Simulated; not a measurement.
**SnBrF₃: one molecule under many settings**

How do the results and run time of SnBrF₃ respond when the settings are drawn wide?

Computed with an electronic-structure code, Gaussian basis. Level: the settings change from run to run.

### 1 The geometry

An earlier PBE0-D4 in a triple-zeta def2 set relaxation fixed the geometry. Sn takes a core potential in def2 sets; no spin-orbit term is included.

SMILES `[F][Sn]([F])([F])[Br]`, 5 atoms, charge 0, spin multiplicity 1.

Atoms are counted from 1 here; the program's logs count them from 0.

Bond lengths: F1–Sn2 1.884 Å, Sn2–F3 1.884 Å, Sn2–F4 1.884 Å, Sn2–Br5 2.407 Å. Angles: F1–Sn2–F3 106.5°, F1–Sn2–F4 106.5°, F1–Sn2–Br5 112.3°, F3–Sn2–F4 106.5°, F3–Sn2–Br5 112.3°, F4–Sn2–Br5 112.3°.

### 2 BHLYP/def2-TZVPP

Options: D4 dispersion.

File in.yaml:

```yaml
crystal:
  periodic: [false, false, false]
  atoms:
    - {symbol: F, position_ang: [-0.940364, -0.486159, 1.573639]}
    - {symbol: Sn, position_ang: [0.012695, -0.066265, 0.003603]}
    - {symbol: F, position_ang: [1.784710, -0.642587, 0.281828]}
    - {symbol: F, position_ang: [-0.696621, -1.153891, -1.361511]}
    - {symbol: Br, position_ang: [-0.110620, 2.275202, -0.539057]}
basis:
  gaussian: {orbitals: def2-TZVPP}
hamiltonian: {xc: {name: BHLYP}, dispersion: d4}
```

On the command line:

```sh
dft run in.yaml --threads 4 --pin off --events-out ev --progress --plain --max-ram 10444MiB
```

Output:

```text
Functional definition: BHLYP
  name "BHLYP"
  cite "Becke, J. Chem. Phys. 98, 1372 (1993) doi:10.1063/1.464304"
  cite "Becke, Phys. Rev. A 38, 3098 (1988) doi:10.1103/PhysRevA.38.3098"
  cite "Lee, Yang & Parr, Phys. Rev. B 37, 785 (1988) doi:10.1103/PhysRevB.37.785"
  parameter a = 0.5
  exchange = (1 - a)*b88_x + a*exact_x
  correlation = lyp_c
1464 factors; their error is unknown
mean field evaluation 1: about -84024.3613 eV, gradient 6.0e1 eV
mean field evaluation 2: about -84019.7586 eV, gradient 8.5e1 eV
mean field evaluation 4: about -84029.6494 eV, gradient 9.8e-1 eV
mean field evaluation 8: about -84030.7561 eV, gradient 8.3e-1 eV
mean field evaluation 16: about -84030.7566 eV, gradient 4.7e-5 eV
mean field -84030.75660021 eV, -3088.0733469653 hartree, gradient 4.7e-5 eV, S^2 0.000000; 0 other end points of the search recorded, 0 dependent functions left out
reference -84030.75676364 eV, -3088.0733529711 hartree; 42, 42 occupied and 149, 149 virtual orbitals, 1464 factors
Total energy: -84030.95800796 eV, -3088.0807485636 hartree
```

Run time: 2.4 s. Hardware: 4 threads of Arm Neoverse V1, shared host; peak memory 0.45 GiB.

### 3 wB97X/def2-TZVPP

Options: charge +1, multiplicity 2, a point charge of 0.50 e beside it, relativity set to scalar, high accuracy, the search for lower states set to light.

in.yaml: that of step 2 with these lines changed.

```diff
@@ -9,3 +9,8 @@
 basis:
-  gaussian: {orbitals: def2-TZVPP}
-hamiltonian: {xc: {name: BHLYP}, dispersion: d4}
+  gaussian: {orbitals: def2-TZVPP, point_charges: [{charge: 0.50, position_ang: [6.774, 0.880, -0.484]}]}
+total_charge: 1
+magnetization: {spin_polarized: true, initial_magnetization: 1}
+hamiltonian: {xc: {name: wB97X}, pseudopotentials: {relativity: scalar}}
+accuracy: high
+scf: {lower_state_search: light}
+output: {forces: true}
```

Launched as before.

Output, shortened:

```text
Functional definition: wB97X
  name "wB97X"
  cite "Chai & Head-Gordon, J. Chem. Phys. 128, 084106 (2008) doi:10.1063/1.2834918"
  cite "Becke, J. Chem. Phys. 107, 8554 (1997) doi:10.1063/1.475007"
[...]
  # The coefficients of nought are those of the uniform gas.
[...]
      + exact_x_lr(omega)
[...]
      + integral(e_c_pw_opposite_spin*poly(b97_u_opposite, 1, cos1, cos2, cos3, cos4))
3135 factors; integrals over basis functions are off by at most 4.5e-8 eV
421 factors; integrals over basis functions are off by at most 1.6e-9 eV
[...]
mean field -84702.56763143 eV, -3112.7619469928 hartree, gradient 7.4e-8 eV, S^2 0.752900; 4 other end points of the search recorded, 0 dependent functions left out
[...]
reference -84702.56762748 eV, -3112.7619468476 hartree; 42, 41 occupied and 149, 150 virtual orbitals, 3135 factors
Total energy: -84702.56762748 eV, -3112.7619468476 hartree
Relativity: scalar
Atom 0 at    -0.940364    -0.486159     1.573639 Å, force     0.281636     0.673954    -0.527214 eV/Å
Atom 1 at     0.012695    -0.066265     0.003603 Å, force    -0.070191    -4.372129     1.035722 eV/Å
Atom 2 at     1.784710    -0.642587     0.281828 Å, force    -0.344325     0.655952    -0.188513 eV/Å
Atom 3 at    -0.696621    -1.153891    -1.361511 Å, force     0.212966     0.846878     0.199975 eV/Å
Atom 4 at    -0.110620     2.275202    -0.539057 Å, force    -0.214312     2.220742    -0.522267 eV/Å
Dipole moment:    -0.148270     1.444599    -0.335821 e Å
```

It took 2.2 min on 4 threads of Arm Neoverse V1, shared host; peak memory 2.2 GiB.

Largest force 4.494 eV/Å, ⟨S²⟩ 0.753.

### 4 BLYP/def2-TZVPP

Options: unrestricted orbitals.

File in.yaml:

```yaml
crystal:
  periodic: [false, false, false]
  atoms:
    - {symbol: F, position_ang: [-0.940364, -0.486159, 1.573639]}
    - {symbol: Sn, position_ang: [0.012695, -0.066265, 0.003603]}
    - {symbol: F, position_ang: [1.784710, -0.642587, 0.281828]}
    - {symbol: F, position_ang: [-0.696621, -1.153891, -1.361511]}
    - {symbol: Br, position_ang: [-0.110620, 2.275202, -0.539057]}
basis:
  gaussian: {orbitals: def2-TZVPP}
magnetization: {spin_polarized: true, initial_magnetization: 0}
hamiltonian: {xc: {name: BLYP}}
output: {forces: true}
```

Same command.

Output, shortened:

```text
Functional definition: BLYP
  name "BLYP"
  cite "Becke, Phys. Rev. A 38, 3098 (1988) doi:10.1103/PhysRevA.38.3098"
  cite "Lee, Yang & Parr, Phys. Rev. B 37, 785 (1988) doi:10.1103/PhysRevB.37.785"
[...]
1232 factors; their error is unknown
[...]
mean field -84034.76299818 eV, -3088.2205793748 hartree, gradient 4.9e-5 eV, S^2 0.000000; 0 other end points of the search recorded, 0 dependent functions left out
[...]
reference -84034.76334518 eV, -3088.2205921268 hartree; 42, 42 occupied and 149, 149 virtual orbitals, 1232 factors
Total energy: -84034.76334518 eV, -3088.2205921268 hartree
Atom 0 at    -0.940364    -0.486159     1.573639 Å, force    -0.564478    -0.261933     0.933759 eV/Å
Atom 1 at     0.012695    -0.066265     0.003603 Å, force    -0.024609     0.470096    -0.108995 eV/Å
Atom 2 at     1.784710    -0.642587     0.281828 Å, force     1.051456    -0.354473     0.167985 eV/Å
Atom 3 at    -0.696621    -1.153891    -1.361511 Å, force    -0.420091    -0.657828    -0.806380 eV/Å
Atom 4 at    -0.110620     2.275202    -0.539057 Å, force    -0.042279     0.804138    -0.186369 eV/Å
Dipole moment:    -0.022195     0.422023    -0.097884 e Å
```

It took 3.3 s on 4 threads of Arm Neoverse V1, shared host.

Largest force 1.122 eV/Å, dipole 2.08 D, ⟨S²⟩ 0.000.

### 5 wB97X-V/def2-SVPD

This run has unrestricted orbitals, a grid of angular degree 47.

in.yaml: that of step 4 with these lines changed.

```diff
@@ -9,5 +9,5 @@
 basis:
-  gaussian: {orbitals: def2-TZVPP}
+  gaussian: {orbitals: def2-SVPD, final_grid: {core_spheres: 20, valence_spheres: 16, degree: 47}}
 magnetization: {spin_polarized: true, initial_magnetization: 0}
-hamiltonian: {xc: {name: BLYP}}
+hamiltonian: {xc: {name: wB97X-V}}
 output: {forces: true}
```

Same command.

Output, shortened:

```text
Functional definition: wB97X-V
  name "wB97X-V"
  cite "Mardirossian & Head-Gordon, Phys. Chem. Chem. Phys. 16, 9904 (2014) doi:10.1039/C3CP54374A"
  cite "Becke, J. Chem. Phys. 107, 8554 (1997) doi:10.1063/1.475007"
  cite "Vydrov & Van Voorhis, J. Chem. Phys. 133, 244103 (2010) doi:10.1063/1.3521275"
[...]
      + integral(e_c_pw_opposite_spin*poly(b97_u_opposite, cos0, cos1)) + vv10(b, c)
1482 factors; integrals over basis functions are off by at most 1.1e-4 eV
412 factors; integrals over basis functions are off by at most 2.0e-5 eV
[...]
mean field -84007.74832321 eV, -3087.2278083809 hartree, gradient 6.7e-5 eV, S^2 0.000000; 0 other end points of the search recorded, 0 dependent functions left out
[...]
reference -84007.74832033 eV, -3087.2278082753 hartree; 42, 42 occupied and 100, 100 virtual orbitals, 1482 factors
Total energy: -84007.74832033 eV, -3087.2278082753 hartree
Atom 0 at    -0.940364    -0.486159     1.573639 Å, force    -0.442465    -0.184386     0.725340 eV/Å
Atom 1 at     0.012695    -0.066265     0.003603 Å, force    -0.040239     0.759105    -0.175362 eV/Å
Atom 2 at     1.784710    -0.642587     0.281828 Å, force     0.821450    -0.256833     0.126513 eV/Å
Atom 3 at    -0.696621    -1.153891    -1.361511 Å, force    -0.329587    -0.494145    -0.635569 eV/Å
Atom 4 at    -0.110620     2.275202    -0.539057 Å, force    -0.009160     0.176258    -0.040922 eV/Å
Dipole moment:    -0.023939     0.455093    -0.105548 e Å
```

It took 10 s on 4 threads of Arm Neoverse V1, shared host; peak memory 0.87 GiB.

Largest force 0.870 eV/Å, dipole 2.25 D, ⟨S²⟩ 0.000.

### 6 B2PLYP/def2-TZVPD

Set apart from the defaults: atoms shaken by 0.15 Å.

File in.yaml:

```yaml
crystal:
  periodic: [false, false, false]
  atoms:
    - {symbol: F, position_ang: [-1.092162, -0.500000, 1.789141]}
    - {symbol: Sn, position_ang: [-0.071679, 0.025712, 0.307268]}
    - {symbol: F, position_ang: [1.720807, -0.725437, 0.256033]}
    - {symbol: F, position_ang: [-0.685323, -1.086606, -1.375987]}
    - {symbol: Br, position_ang: [0.081472, 2.127352, -0.374759]}
basis:
  gaussian: {orbitals: def2-TZVPD}
hamiltonian: {xc: {name: B2PLYP}}
output: {forces: true}
```

Same command.

Output, shortened:

```text
Functional definition: B2PLYP
  name "B2PLYP"
  cite "Grimme, J. Chem. Phys. 124, 034108 (2006) doi:10.1063/1.2148954"
  cite "Becke, Phys. Rev. A 38, 3098 (1988) doi:10.1103/PhysRevA.38.3098"
  cite "Lee, Yang & Parr, Phys. Rev. B 37, 785 (1988) doi:10.1103/PhysRevB.37.785"
[...]
1645 factors; integrals over basis functions are off by at most 5.7e-4 eV
[...]
mean field -84002.98230615 eV, -3087.0526604847 hartree, gradient 2.1e-6 eV, S^2 0.000000; 0 other end points of the search recorded, 0 dependent functions left out
16 core orbitals not correlated: weight in the atoms' cores, before any rotation towards them, 1.000 or more for the frozen orbitals, at most 0.000 for the correlated occupied ones
reference -84002.98249893 eV, -3087.0526675691 hartree; 26, 26 occupied and 191, 191 virtual orbitals, 1645 factors
second order -44.09377307 eV of doubles, -0.00000000 eV of singles
[...]
Total energy: -84014.88781766 eV, -3087.4901799627 hartree
Atom 0 at    -1.092162    -0.500000     1.789141 Å, force    -0.086714    -0.042498     0.298101 eV/Å
Atom 1 at    -0.071679     0.025712     0.307268 Å, force     0.410407    -6.156792    -2.371131 eV/Å
Atom 2 at     1.720807    -0.725437     0.256033 Å, force    -0.961881     0.410495     0.559534 eV/Å
Atom 3 at    -0.685323    -1.086606    -1.375987 Å, force     0.519441     1.598664     2.562747 eV/Å
Atom 4 at     0.081472     2.127352    -0.374759 Å, force     0.118748     4.190131    -1.049252 eV/Å
Dipole moment:    -0.074592     0.799404     0.287824 e Å
```

It took 21 s on 4 threads of Arm Neoverse V1, shared host; peak memory 0.85 GiB.

Largest force 6.610 eV/Å, dipole 4.10 D.

### 7 r2SCANh/def2-TZVP

This run has high accuracy.

File in.yaml:

```yaml
crystal:
  periodic: [false, false, false]
  atoms:
    - {symbol: F, position_ang: [-0.940364, -0.486159, 1.573639]}
    - {symbol: Sn, position_ang: [0.012695, -0.066265, 0.003603]}
    - {symbol: F, position_ang: [1.784710, -0.642587, 0.281828]}
    - {symbol: F, position_ang: [-0.696621, -1.153891, -1.361511]}
    - {symbol: Br, position_ang: [-0.110620, 2.275202, -0.539057]}
basis:
  gaussian: {orbitals: def2-TZVP}
hamiltonian: {xc: {name: r2SCANh}}
accuracy: high
output: {forces: true}
```

The command is unchanged.

Output, shortened:

```text
Functional definition: r2SCANh
  name "r2SCANh"
  cite "Bursch, Neugebauer, Ehlert & Grimme, J. Chem. Phys. 156, 134105 (2022) doi:10.1063/5.0086040"
  cite "Furness, Kaplan, Ning, Perdew & Sun, J. Phys. Chem. Lett. 11, 8208 (2020) doi:10.1021/acs.jpclett.0c02405"
  cite "Furness, Kaplan, Ning, Perdew & Sun, J. Phys. Chem. Lett. 11, 9248 (2020) doi:10.1021/acs.jpclett.0c03077"
  parent r2scan
[...]
3134 factors; integrals over basis functions are off by at most 5.0e-8 eV
[...]
mean field -84033.68380712 eV, -3088.1809198349 hartree, gradient 3.5e-8 eV, S^2 0.000000; 0 other end points of the search recorded, 0 dependent functions left out
[...]
reference -84033.68380827 eV, -3088.1809198771 hartree; 42, 42 occupied and 149, 149 virtual orbitals, 3134 factors
Total energy: -84033.68380827 eV, -3088.1809198771 hartree
Atom 0 at    -0.940364    -0.486159     1.573639 Å, force     0.029733     0.005298    -0.046822 eV/Å
Atom 1 at     0.012695    -0.066265     0.003603 Å, force     0.001222    -0.025899     0.006416 eV/Å
Atom 2 at     1.784710    -0.642587     0.281828 Å, force    -0.054069     0.010393    -0.006911 eV/Å
Atom 3 at    -0.696621    -1.153891    -1.361511 Å, force     0.022135     0.025966     0.043779 eV/Å
Atom 4 at    -0.110620     2.275202    -0.539057 Å, force     0.000979    -0.015758     0.003539 eV/Å
Dipole moment:    -0.022549     0.428802    -0.099462 e Å
```

Run time: 20 s. Hardware: 4 threads of Arm Neoverse V1, shared host; peak memory 1.1 GiB.

Largest force 0.056 eV/Å, dipole 2.12 D.

### 8 BHLYP/def2-mTZVP

Options: charge -1, multiplicity 2, D4 dispersion.

in.yaml: that of step 7 with these lines changed.

```diff
@@ -9,5 +9,5 @@
 basis:
-  gaussian: {orbitals: def2-TZVP}
-hamiltonian: {xc: {name: r2SCANh}}
-accuracy: high
-output: {forces: true}
+  gaussian: {orbitals: def2-mTZVP}
+total_charge: -1
+magnetization: {spin_polarized: true, initial_magnetization: 1}
+hamiltonian: {xc: {name: BHLYP}, dispersion: d4}
```

Same command.

Output:

```text
Functional definition: BHLYP
  name "BHLYP"
  cite "Becke, J. Chem. Phys. 98, 1372 (1993) doi:10.1063/1.464304"
  cite "Becke, Phys. Rev. A 38, 3098 (1988) doi:10.1103/PhysRevA.38.3098"
  cite "Lee, Yang & Parr, Phys. Rev. B 37, 785 (1988) doi:10.1103/PhysRevB.37.785"
  parameter a = 0.5
  exchange = (1 - a)*b88_x + a*exact_x
  correlation = lyp_c
1187 factors; integrals over basis functions are off by at most 3.8e-4 eV
mean field evaluation 1: about -84029.9215 eV, gradient 2.0e1 eV
mean field evaluation 2: about -84029.5255 eV, gradient 2.6e1 eV
mean field evaluation 4: about -84031.3671 eV, gradient 6.6e-1 eV
mean field evaluation 8: about -84031.4306 eV, gradient 2.2e-2 eV
mean field evaluation 16: about -84031.4307 eV, gradient 8.5e-5 eV
mean field -84031.43065504 eV, -3088.0981180231 hartree, gradient 8.5e-5 eV, S^2 0.753921; 0 other end points of the search recorded, 0 dependent functions left out
reference -84031.43082260 eV, -3088.0981241811 hartree; 43, 42 occupied and 86, 87 virtual orbitals, 1187 factors
Total energy: -84031.64718537 eV, -3088.1060753661 hartree
```

Run time: 3.3 s. Hardware: 4 threads of Arm Neoverse V1, shared host; peak memory 0.47 GiB.

⟨S²⟩ 0.754.

### 9 wPBEh/def2-SVPD

This run has high accuracy.

in.yaml: that of step 8 with these lines changed.

```diff
@@ -9,5 +9,4 @@
 basis:
-  gaussian: {orbitals: def2-mTZVP}
-total_charge: -1
-magnetization: {spin_polarized: true, initial_magnetization: 1}
-hamiltonian: {xc: {name: BHLYP}, dispersion: d4}
+  gaussian: {orbitals: def2-SVPD}
+hamiltonian: {xc: {name: wPBEh}}
+accuracy: high
```

Launched as before.

Output, shortened:

```text
Functional definition: wPBEh
  name "wPBEh"
  cite "Heyd, Scuseria & Ernzerhof, J. Chem. Phys. 118, 8207 (2003) doi:10.1063/1.1564060"
  cite "Krukau, Vydrov, Izmaylov & Scuseria, J. Chem. Phys. 125, 224106 (2006) doi:10.1063/1.2404663"
  cite "Heyd & Scuseria, J. Chem. Phys. 120, 7274 (2004) doi:10.1063/1.1668634"
  cite "Ernzerhof & Perdew, J. Chem. Phys. 109, 3313 (1998) doi:10.1063/1.476928"
  cite "Perdew, Burke & Ernzerhof, Phys. Rev. Lett. 77, 3865 (1996) doi:10.1103/PhysRevLett.77.3865"
  parent pbe
[...]
2841 factors; integrals over basis functions are off by at most 4.6e-9 eV
154 factors; integrals over basis functions are off by at most 1.4e-9 eV
[...]
mean field -84001.86831141 eV, -3087.0117219329 hartree, gradient 8.4e-8 eV, S^2 0.000000; 0 other end points of the search recorded, 0 dependent functions left out
reference -84001.86831587 eV, -3087.0117220968 hartree; 42, 42 occupied and 100, 100 virtual orbitals, 2841 factors
Total energy: -84001.86831587 eV, -3087.0117220968 hartree
```

It took 7 s on 4 threads of Arm Neoverse V1, shared host; peak memory 0.8 GiB.

### 10 The runs in one table

```csv
level,charge,multiplicity,geometry,functions,energy (eV),time
BHLYP/def2-TZVPP,0,1,relaxed,191,-84030.958,2.4 s
wB97X/def2-TZVPP,1,2,"relaxed, point charge",191,-84702.568,2.2 min
BLYP/def2-TZVPP,0,1,relaxed,191,-84034.763,3.3 s
wB97X-V/def2-SVPD,0,1,relaxed,142,-84007.748,10 s
B2PLYP/def2-TZVPD,0,1,shaken,233,-84014.888,21 s
r2SCANh/def2-TZVP,0,1,relaxed,191,-84033.684,20 s
BHLYP/def2-mTZVP,-1,2,relaxed,129,-84031.647,3.3 s
wPBEh/def2-SVPD,0,1,relaxed,142,-84001.868,7 s
```

### 11 Summary of results

```
                                         quantity                      value
                                             runs                          8
                                         quickest    BHLYP/def2-TZVPP, 2.4 s
                                          slowest  wB97X/def2-TZVPP, 2.2 min
spread of total energies, same state and geometry                    32.9 eV
                  dipole, same state and geometry             2.08 to 2.25 D
```

What this shows: Run time spans a factor of 55, from BHLYP/def2-TZVPP to wB97X/def2-TZVPP. The jobs differ in tasks and options as well as level. The totals spread over 33 eV; they can't be compared across methods or bases. At the PBE0-D4/def2-TZVP geometry and in the same state, runs without warnings or point charges leave forces up to 1.12 eV/Å (BLYP/def2-TZVPP), against 6.6 eV/Å where the atoms were moved. At that geometry and state the dipole changes by 8 % between the lowest and highest value.
